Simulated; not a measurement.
# H6O2SiSn: a few steps of dynamics

Aim: follow H6O2SiSn for 50 steps with a Nosé-Hoover thermostat (1500 K) and see how far bonds stretch and how energy moves between motion and potential.

The runs use an electronic-structure code, Gaussian basis; BLYP/def2-SVP with D3(BJ) dispersion.

## Step 1: The geometry

An earlier PBE0-D4 in a triple-zeta def2 set relaxation fixed the geometry. Sn takes the def2 core potential; no spin-orbit term is included.

SMILES `O[SiH2][O][SnH3]`, 10 atoms, charge 0, spin multiplicity 1.

Atoms are counted from 1 here; the program's logs count them from 0.

Bond lengths: O1–Si2 1.648 Å, O1–H5 0.958 Å, Si2–O3 1.622 Å, Si2–H6 1.486 Å, Si2–H7 1.484 Å, O3–Sn4 1.968 Å, Sn4–H8 1.703 Å, Sn4–H9 1.700 Å, Sn4–H10 1.704 Å. Angles: Si2–O1–H5 117.3°, O1–Si2–O3 112.8°, O1–Si2–H6 110.3°, O1–Si2–H7 103.7°, O3–Si2–H6 107.0°, O3–Si2–H7 111.2°, H6–Si2–H7 111.8°, Si2–O3–Sn4 132.8°, O3–Sn4–H8 106.3°, O3–Sn4–H9 103.9°, O3–Sn4–H10 107.2°, H8–Sn4–H9 112.8°, H8–Sn4–H10 112.8°, H9–Sn4–H10 113.2°.

## Step 2: Dynamics

in.yaml reads:

```yaml
crystal:
  periodic: [false, false, false]
  atoms:
    - {symbol: O, position_ang: [-0.517217, 0.816211, -1.878692]}
    - {symbol: Si, position_ang: [-0.484256, 1.322051, -0.310181]}
    - {symbol: O, position_ang: [-0.437013, 0.092389, 0.746116]}
    - {symbol: Sn, position_ang: [0.749279, -1.467661, 0.928844]}
    - {symbol: H, position_ang: [-1.336452, 0.439292, -2.202306]}
    - {symbol: H, position_ang: [-1.701250, 2.115865, 0.000653]}
    - {symbol: H, position_ang: [0.747208, 2.145947, -0.231285]}
    - {symbol: H, position_ang: [0.097669, -2.682264, -0.071318]}
    - {symbol: H, position_ang: [0.659478, -1.857252, 2.581337]}
    - {symbol: H, position_ang: [2.305752, -0.975677, 0.439831]}
basis:
  gaussian: {orbitals: def2-SVP}
magnetization: {spin_polarized: true, initial_magnetization: 0}
hamiltonian: {xc: {name: BLYP}, dispersion: d3bj}
md: {timestep: 2 fs, n_steps: 50, ensemble: nvt_nose_hoover, temperature: 1500, initial_velocities: maxwell_boltzmann, seed: 677}
```

Started as:

```sh
dft run in.yaml --threads 4 --pin off --events-out ev --progress --plain --max-ram 10444MiB
```

Log:

```text
Functional definition: BLYP
  name "BLYP"
  cite "Becke, Phys. Rev. A 38, 3098 (1988) doi:10.1103/PhysRevA.38.3098"
  cite "Lee, Yang & Parr, Phys. Rev. B 37, 785 (1988) doi:10.1103/PhysRevB.37.785"
  parameter beta = 0.0042
  parameter a = 0.04918
  parameter b = 0.132
  parameter c = 0.2533
  parameter d = 0.349
  exchange = b88_x(beta = beta)
  correlation = lyp_c(a = a, b = b, c = c, d = d)
1121 factors; their error is unknown
mean field evaluation 1: about -17882.0962 eV, gradient 5.8e1 eV
mean field evaluation 2: about -17748.4981 eV, gradient 1.6e2 eV
mean field evaluation 4: about -17892.7580 eV, gradient 1.8e1 eV
mean field evaluation 8: about -17894.0942 eV, gradient 3.0e-1 eV
mean field evaluation 16: about -17894.0503 eV, gradient 1.8e-5 eV
mean field -17894.05031368 eV, -657.5942200046 hartree, gradient 1.8e-5 eV, S^2 0.000000; 0 other end points of the search recorded, 0 dependent functions left out
the calculation of the forces begins
reference -17894.05072138 eV, -657.5942349874 hartree; 29, 29 occupied and 73, 73 virtual orbitals, 1121 factors
md step     0: t =     0.00 fs  T =  1500.0 K  F+E_penalty+E_count = -17894.49009430 eV  E_kin = 1.551120 eV  conserved = -17892.93897431 eV  (28 SCF iters)
these checks for a lower state are left out or cut short: starts, cluster_reference, orbital_swaps, neighbouring_geometries, increment
1121 factors; their error is unknown
mean field -17893.54430570 eV, -657.5756245546 hartree, gradient 1.7e-5 eV, S^2 0.000000; 0 other end points of the search recorded, 0 dependent functions left out
the calculation of the forces begins
reference -17893.54470796 eV, -657.5756393375 hartree; 29, 29 occupied and 73, 73 virtual orbitals, 1121 factors
md step     1: t =     2.00 fs  T =  1220.2 K  F+E_penalty+E_count = -17893.98506275 eV  E_kin = 1.261819 eV  conserved = -17892.72326749 eV  (31 SCF iters, 5 dispersion substeps)
these checks for a lower state are left out or cut short: starts, cluster_reference, orbital_swaps, neighbouring_geometries, increment
1121 factors; their error is unknown
mean field -17893.41693178 eV, -657.5709436492 hartree, gradient 1.2e-5 eV, S^2 0.000000; 0 other end points of the search recorded, 0 dependent functions left out
the calculation of the forces begins
reference -17893.41734145 eV, -657.5709587044 hartree; 29, 29 occupied and 73, 73 virtual orbitals, 1121 factors
md step     2: t =     4.00 fs  T =  1115.6 K  F+E_penalty+E_count = -17893.85394337 eV  E_kin = 1.153585 eV  conserved = -17892.70056775 eV  (32 SCF iters, 5 dispersion substeps)
[... from here on, the SCF cycles and remarks between the steps are left out ...]
md step     3: t =     6.00 fs  T =   856.8 K  F+E_penalty+E_count = -17893.56545757 eV  E_kin = 0.885984 eV  conserved = -17892.68005299 eV  (31 SCF iters, 5 dispersion substeps)
md step     4: t =     8.00 fs  T =   863.3 K  F+E_penalty+E_count = -17893.65375587 eV  E_kin = 0.892727 eV  conserved = -17892.76222981 eV  (31 SCF iters, 5 dispersion substeps)
md step     5: t =    10.00 fs  T =   551.9 K  F+E_penalty+E_count = -17892.98380849 eV  E_kin = 0.570680 eV  conserved = -17892.41508766 eV  (32 SCF iters, 5 dispersion substeps)
md step     6: t =    12.00 fs  T =   945.4 K  F+E_penalty+E_count = -17893.37701546 eV  E_kin = 0.977616 eV  conserved = -17892.40255675 eV  (35 SCF iters, 5 dispersion substeps)
md step     7: t =    14.00 fs  T =   774.7 K  F+E_penalty+E_count = -17893.15175299 eV  E_kin = 0.801077 eV  conserved = -17892.35547841 eV  (31 SCF iters, 5 dispersion substeps)
md step     8: t =    16.00 fs  T =  1176.1 K  F+E_penalty+E_count = -17893.63315215 eV  E_kin = 1.216185 eV  conserved = -17892.42401622 eV  (32 SCF iters, 5 dispersion substeps)
md step     9: t =    18.00 fs  T =   798.1 K  F+E_penalty+E_count = -17893.22941752 eV  E_kin = 0.825311 eV  conserved = -17892.41363819 eV  (35 SCF iters, 5 dispersion substeps)
md step    10: t =    20.00 fs  T =  1036.3 K  F+E_penalty+E_count = -17893.83784317 eV  E_kin = 1.071635 eV  conserved = -17892.77839381 eV  (31 SCF iters, 5 dispersion substeps)
md step    11: t =    22.00 fs  T =   772.0 K  F+E_penalty+E_count = -17893.45892465 eV  E_kin = 0.798319 eV  conserved = -17892.67565965 eV  (31 SCF iters, 5 dispersion substeps)
md step    12: t =    24.00 fs  T =   713.0 K  F+E_penalty+E_count = -17893.41475194 eV  E_kin = 0.737294 eV  conserved = -17892.69517202 eV  (30 SCF iters, 5 dispersion substeps)
md step    13: t =    26.00 fs  T =   508.8 K  F+E_penalty+E_count = -17893.23651404 eV  E_kin = 0.526155 eV  conserved = -17892.73053289 eV  (32 SCF iters, 5 dispersion substeps)
md step    14: t =    28.00 fs  T =   628.5 K  F+E_penalty+E_count = -17893.49197710 eV  E_kin = 0.649920 eV  conserved = -17892.86485127 eV  (31 SCF iters, 5 dispersion substeps)
md step    15: t =    30.00 fs  T =   700.8 K  F+E_penalty+E_count = -17893.49639960 eV  E_kin = 0.724713 eV  conserved = -17892.79787629 eV  (32 SCF iters, 5 dispersion substeps)
md step    16: t =    32.00 fs  T =   740.7 K  F+E_penalty+E_count = -17893.51192354 eV  E_kin = 0.765991 eV  conserved = -17892.77614365 eV  (31 SCF iters, 5 dispersion substeps)
md step    17: t =    34.00 fs  T =   931.2 K  F+E_penalty+E_count = -17893.79596646 eV  E_kin = 0.962935 eV  conserved = -17892.86828104 eV  (31 SCF iters, 5 dispersion substeps)
md step    18: t =    36.00 fs  T =  1100.0 K  F+E_penalty+E_count = -17893.88919885 eV  E_kin = 1.137510 eV  conserved = -17892.79341439 eV  (31 SCF iters, 5 dispersion substeps)
md step    19: t =    38.00 fs  T =  1111.5 K  F+E_penalty+E_count = -17893.80057711 eV  E_kin = 1.149336 eV  conserved = -17892.70031159 eV  (32 SCF iters, 5 dispersion substeps)
md step    20: t =    40.00 fs  T =   839.1 K  F+E_penalty+E_count = -17893.47209495 eV  E_kin = 0.867711 eV  conserved = -17892.66019263 eV  (31 SCF iters, 5 dispersion substeps)
md step    21: t =    42.00 fs  T =   923.2 K  F+E_penalty+E_count = -17893.68526514 eV  E_kin = 0.954648 eV  conserved = -17892.79286723 eV  (32 SCF iters, 5 dispersion substeps)
md step    22: t =    44.00 fs  T =   765.5 K  F+E_penalty+E_count = -17893.05482670 eV  E_kin = 0.791611 eV  conserved = -17892.33195307 eV  (32 SCF iters, 5 dispersion substeps)
md step    23: t =    46.00 fs  T =  1126.2 K  F+E_penalty+E_count = -17893.13402013 eV  E_kin = 1.164605 eV  conserved = -17892.04584287 eV  (34 SCF iters, 5 dispersion substeps)
md step    24: t =    48.00 fs  T =   611.3 K  F+E_penalty+E_count = -17892.50771974 eV  E_kin = 0.632150 eV  conserved = -17891.95930807 eV  (32 SCF iters, 5 dispersion substeps)
md step    25: t =    50.00 fs  T =  1409.6 K  F+E_penalty+E_count = -17893.40451233 eV  E_kin = 1.457671 eV  conserved = -17892.03959899 eV  (31 SCF iters, 5 dispersion substeps)
md step    26: t =    52.00 fs  T =  1467.1 K  F+E_penalty+E_count = -17893.83645385 eV  E_kin = 1.517120 eV  conserved = -17892.42513079 eV  (36 SCF iters, 5 dispersion substeps)
md step    27: t =    54.00 fs  T =  1339.6 K  F+E_penalty+E_count = -17893.95210915 eV  E_kin = 1.385265 eV  conserved = -17892.68549678 eV  (29 SCF iters, 5 dispersion substeps)
md step    28: t =    56.00 fs  T =   977.2 K  F+E_penalty+E_count = -17893.33159766 eV  E_kin = 1.010454 eV  conserved = -17892.45059633 eV  (36 SCF iters, 5 dispersion substeps)
md step    29: t =    58.00 fs  T =   682.7 K  F+E_penalty+E_count = -17892.99972909 eV  E_kin = 0.705999 eV  conserved = -17892.43120445 eV  (29 SCF iters, 5 dispersion substeps)
md step    30: t =    60.00 fs  T =  1031.9 K  F+E_penalty+E_count = -17893.50999646 eV  E_kin = 1.067063 eV  conserved = -17892.58912926 eV  (31 SCF iters, 5 dispersion substeps)
md step    31: t =    62.00 fs  T =   551.6 K  F+E_penalty+E_count = -17892.34925874 eV  E_kin = 0.570401 eV  conserved = -17891.93337944 eV  (36 SCF iters, 5 dispersion substeps)
md step    32: t =    64.00 fs  T =  1258.1 K  F+E_penalty+E_count = -17892.52608555 eV  E_kin = 1.301026 eV  conserved = -17891.38961125 eV  (36 SCF iters, 5 dispersion substeps)
md step    33: t =    66.00 fs  T =   718.9 K  F+E_penalty+E_count = -17891.96404546 eV  E_kin = 0.743376 eV  conserved = -17891.39642520 eV  (32 SCF iters, 5 dispersion substeps)
md step    34: t =    68.00 fs  T =  1131.6 K  F+E_penalty+E_count = -17892.37612896 eV  E_kin = 1.170208 eV  conserved = -17891.39259613 eV  (32 SCF iters, 5 dispersion substeps)
md step    35: t =    70.00 fs  T =  2146.7 K  F+E_penalty+E_count = -17893.56647916 eV  E_kin = 2.219887 eV  conserved = -17891.55295476 eV  (30 SCF iters, 5 dispersion substeps)
md step    36: t =    72.00 fs  T =  3106.6 K  F+E_penalty+E_count = -17889.97892262 eV  E_kin = 3.212468 eV  conserved = -17887.00356486 eV  (35 SCF iters, 5 dispersion substeps)
md step    37: t =    74.00 fs  T = 17453.9 K  F+E_penalty+E_count = -17889.94833409 eV  E_kin = 18.048706 eV  conserved = -17872.23075720 eV  (170 SCF iters, 5 dispersion substeps)
md step    38: t =    76.00 fs  T = 16050.8 K  F+E_penalty+E_count = -17889.14828299 eV  E_kin = 16.597797 eV  conserved = -17872.92187663 eV  (45 SCF iters, 13 dispersion substeps)
md step    39: t =    78.00 fs  T = 15653.2 K  F+E_penalty+E_count = -17888.83731768 eV  E_kin = 16.186645 eV  conserved = -17872.93050996 eV  (43 SCF iters, 13 dispersion substeps)
md step    40: t =    80.00 fs  T = 15186.6 K  F+E_penalty+E_count = -17888.54043350 eV  E_kin = 15.704134 eV  conserved = -17872.90583637 eV  (41 SCF iters, 13 dispersion substeps)
md step    41: t =    82.00 fs  T = 14843.4 K  F+E_penalty+E_count = -17888.53301517 eV  E_kin = 15.349308 eV  conserved = -17872.93340694 eV  (36 SCF iters, 13 dispersion substeps)
md step    42: t =    84.00 fs  T = 14415.8 K  F+E_penalty+E_count = -17888.50375421 eV  E_kin = 14.907085 eV  conserved = -17872.92607494 eV  (36 SCF iters, 13 dispersion substeps)
md step    43: t =    86.00 fs  T = 13921.9 K  F+E_penalty+E_count = -17888.49380081 eV  E_kin = 14.396339 eV  conserved = -17872.91958202 eV  (34 SCF iters, 13 dispersion substeps)
md step    44: t =    88.00 fs  T = 13456.1 K  F+E_penalty+E_count = -17888.59815707 eV  E_kin = 13.914661 eV  conserved = -17872.92609728 eV  (34 SCF iters, 13 dispersion substeps)
md step    45: t =    90.00 fs  T = 12958.4 K  F+E_penalty+E_count = -17888.72795920 eV  E_kin = 13.400057 eV  conserved = -17872.93524453 eV  (34 SCF iters, 13 dispersion substeps)
md step    46: t =    92.00 fs  T = 12353.8 K  F+E_penalty+E_count = -17888.76876757 eV  E_kin = 12.774786 eV  conserved = -17872.93275768 eV  (33 SCF iters, 13 dispersion substeps)
md step    47: t =    94.00 fs  T = 11705.6 K  F+E_penalty+E_count = -17888.77039015 eV  E_kin = 12.104564 eV  conserved = -17872.92809963 eV  (36 SCF iters, 13 dispersion substeps)
md step    48: t =    96.00 fs  T = 11065.3 K  F+E_penalty+E_count = -17888.78302191 eV  E_kin = 11.442430 eV  conserved = -17872.94090896 eV  (36 SCF iters, 13 dispersion substeps)
md step    49: t =    98.00 fs  T = 10370.5 K  F+E_penalty+E_count = -17888.68113180 eV  E_kin = 10.723959 eV  conserved = -17872.93054196 eV  (36 SCF iters, 13 dispersion substeps)
these checks for a lower state are left out or cut short: starts, cluster_reference, orbital_swaps, neighbouring_geometries, increment
1121 factors; their error is unknown
mean field -17888.17420436 eV, -657.3782769701 hartree, gradient 1.1e-5 eV, S^2 1.004908; 0 other end points of the search recorded, 0 dependent functions left out
the calculation of the forces begins
reference -17888.17478733 eV, -657.3782983942 hartree; 29, 29 occupied and 73, 73 virtual orbitals, 1121 factors
1121 factors; their error is unknown
mean field evaluation 480: about -17872.5293 eV, gradient 2.6e1 eV
mean field -17888.17420436 eV, -657.3782769701 hartree, gradient 1.1e-5 eV, S^2 1.004908; 8 other end points of the search recorded, 0 dependent functions left out
the calculation of the forces begins
reference -17888.17478733 eV, -657.3782983942 hartree; 29, 29 occupied and 73, 73 virtual orbitals, 1121 factors
md step    50: t =   100.00 fs  T =  9722.1 K  F+E_penalty+E_count = -17888.58227797 eV  E_kin = 10.053389 eV  conserved = -17872.92545714 eV  (169 SCF iters, 13 dispersion substeps)
Total energy: -17888.58286095 eV, -657.3932948230 hartree
Atom 0 at     0.208152     0.992726    -1.843931 Å, force    -1.006550     0.411934     0.934442 eV/Å
Atom 1 at    -0.428451     1.389255    -0.341339 Å, force     0.319340    -1.690465     1.530494 eV/Å
Atom 2 at    -0.714851     0.049110     0.840601 Å, force     0.708958     1.496787    -1.834478 eV/Å
Atom 3 at     0.782747    -1.483869     0.935570 Å, force    -1.505263     0.483821     0.243519 eV/Å
Atom 4 at   -14.562948    -2.083081    -4.630628 Å, force     0.000004     0.000002    -0.000000 eV/Å
Atom 5 at    -1.106022     2.759369     0.077972 Å, force    -0.175264    -1.257844    -0.616276 eV/Å
Atom 6 at     0.942902     1.740367     0.106154 Å, force     1.090607     0.362356     0.126654 eV/Å
Atom 7 at     0.045124    -2.659995    -0.207754 Å, force     0.559446     0.345251     0.504837 eV/Å
Atom 8 at     0.537607    -1.916167     2.695285 Å, force     0.309034     0.139636    -1.010981 eV/Å
Atom 9 at     2.316248    -0.732974     0.500520 Å, force    -0.300312    -0.291478     0.121789 eV/Å
Dipole moment:     0.181739    -0.256241     0.308680 e Å
```

Wall time 95 s (4 threads of Arm Neoverse V1, shared host).

## Step 3: The trajectory

Every 4 steps, with energies from the start:

```
time (fs)  T (K)  potential (meV)  conserved (meV)  O1–H5 (Å)
      0.0   1500              0.0             0.00      0.958
      8.0    863            836.3           176.74      1.004
     16.0   1176            856.9           514.96      1.093
     24.0    713           1075.3           243.80      1.069
     32.0    741            978.2           162.83      1.066
     40.0    839           1018.0           278.78      1.104
     48.0    611           1982.4           979.67      1.254
     56.0    977           1158.5           488.38      1.127
     64.0   1258           1964.0          1549.36      1.189
     72.0   3107           4511.2          5935.41      0.698
     80.0  15187           5949.7         20033.14      5.269
     88.0  13456           5891.9         20012.88      9.578
     96.0  11065           5707.1         19998.06     13.531
```

Positions (Å) and forces (eV/Å) at 100.0 fs:

```xyz
10

O     0.208    0.993   -1.844   -1.007    0.412    0.934
Si   -0.428    1.389   -0.341    0.319   -1.690    1.530
O    -0.715    0.049    0.841    0.709    1.497   -1.834
Sn    0.783   -1.484    0.936   -1.505    0.484    0.244
H   -14.563   -2.083   -4.631    0.000    0.000    0.000
H    -1.106    2.759    0.078   -0.175   -1.258   -0.616
H     0.943    1.740    0.106    1.091    0.362    0.127
H     0.045   -2.660   -0.208    0.559    0.345    0.505
H     0.538   -1.916    2.695    0.309    0.140   -1.011
H     2.316   -0.733    0.501   -0.300   -0.291    0.122
```

## Step 4: Results

| quantity | value |
| --- | --- |
| length | 50 steps of 2.0 fs |
| temperature, first and last frame | 1500, 9722 K |
| temperature, second half | mean 7884 K, from 552 to 17454 K |
| swing of the potential | 5996 meV |
| largest change of the conserved energy | 20708.22 meV |
| range of O1–H5 | 0.698 to 15.343 Å |

**Reading.** The temperature runs up to 17454 K and the conserved energy jumps: the integration has broken down, and the late frames are no physics. The conserved energy moves by 20708.22 meV, 345.4 % of the potential's swing: the step is long for the fastest motion. O1–H5 swings most, by 14.65 Å; the bond is broken. A run of 100 fs gives no averages.
